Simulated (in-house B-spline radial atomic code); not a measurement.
# Sn⁴⁺: RPA and G0W0 on different mean-field starts

G0W0 and RPA are one-shot methods. How much does the choice of start matter for Sn⁴⁺?

Method: RPA, second order, AC-SOSEX and G0W0 (contour deformation) on a non-relativistic mean field, all electrons; no spin-orbit coupling, Breit or QED terms. Code: an in-house B-spline radial atomic code, version 1.

## (1) The atom as given

| Property | Result |
| --- | --- |
| element | tin (Z = 50) |
| charge | +4 |
| electrons | 46 |
| configuration | [Kr] 4d10 |
| Hamiltonian | non-relativistic, point nucleus |
| starts | Hartree-Fock, LDA (VWN5), PBE, PBE0, r2SCAN, HSE06, B3LYP, SCAN, TPSS, BHandHLYP, CAM-B3LYP, LC-ωPBE, ωB97X, PBEsol, BLYP, r2SCAN0, exchange-only LDA |

The outer shells:

Sn4+
```
[Kr] core
4d [↑↓][↑↓][↑↓][↑↓][↑↓]
```

## (2) Run with the Hartree-Fock start

Settings, as recorded:

```ini
Z = 50
electrons = 46.0
configuration = [Kr] 4d10
hamiltonian = nr
method = hf
lmax = 9
spin_polarised = False
box_radius = 11.96
intervals = 52
```

Command:

```bash
> python run_gw.py task.json out
```

The settings of every run stand in task.json; they run in order.

After this run come: Run with the LDA (VWN5) start; Run with the PBE start; Run with the PBE0 start; Run with the r2SCAN start; Run with the HSE06 start; Run with the B3LYP start; Run with the SCAN start; Run with the TPSS start; Run with the BHandHLYP start; Run with the CAM-B3LYP start; Run with the LC-ωPBE start; Run with the ωB97X start; Run with the PBEsol start; Run with the BLYP start; Run with the r2SCAN0 start; Run with the exchange-only LDA start.

What does the calculation give? Wanted: highest level, mean field; highest level, G0W0; RPA correlation energy; RPA+SOSEX.

The runs gave:

```
                                       quantity                                                                 value
highest level, mean field (range over the runs)                                                   -78.27 to -66.82 eV
      highest level, G0W0 (range over the runs)                                                   -78.44 to -77.95 eV
                         RPA correlation energy                                              -3.582 to -3.308 hartree
                                      RPA+SOSEX                                            -2.5394 to -2.3429 hartree
          measured ionisation energy (4d shell)  77.030 ± 0.04 eV (NIST Atomic Spectra Database, ionization energies)
            G0W0 removal energy less that value                                                    +0.915 to +1.41 eV
```

In words: G0W0 turns a spread of 11.5 eV among the starts into one of 0.49 eV, 4.3 % of it. On the semilocal starts the correction is downwards, 9.0 to 12 eV, since their self-interaction lifts occupied levels. RPA gives the most correlation on exchange-only LDA and the least on Hartree-Fock (7.6 % apart); over the runs it loosely follows the gap of the start, as smaller excitation energies give more correlation. Against the measured ionisation energy, 77.030 ± 0.04 eV, G0W0 is nearest on SCAN (+0.92 eV) and farthest on Hartree-Fock (+1.4 eV). Relativity is left out, and for this shell its effect can be as large as the miss, so the comparison tests the Hamiltonian as much as the method. Read as a removal energy, the bare PBE level is off by -8.60 eV (-11 %) and the nearest bare level, Hartree-Fock's, by +1.24 eV. For so heavy an element the non-relativistic levels are a model, not the real atom's.

**Sources of the measured values.**

NIST Atomic Spectra Database, ionization energies reports: ionisation energy of Sn⁴⁺ 77.03 ± 0.04 eV.

Timing: 17 timed runs behind this took 2 to 3 s of wall time each (median 2.2 s), on one thread (processor not recorded).
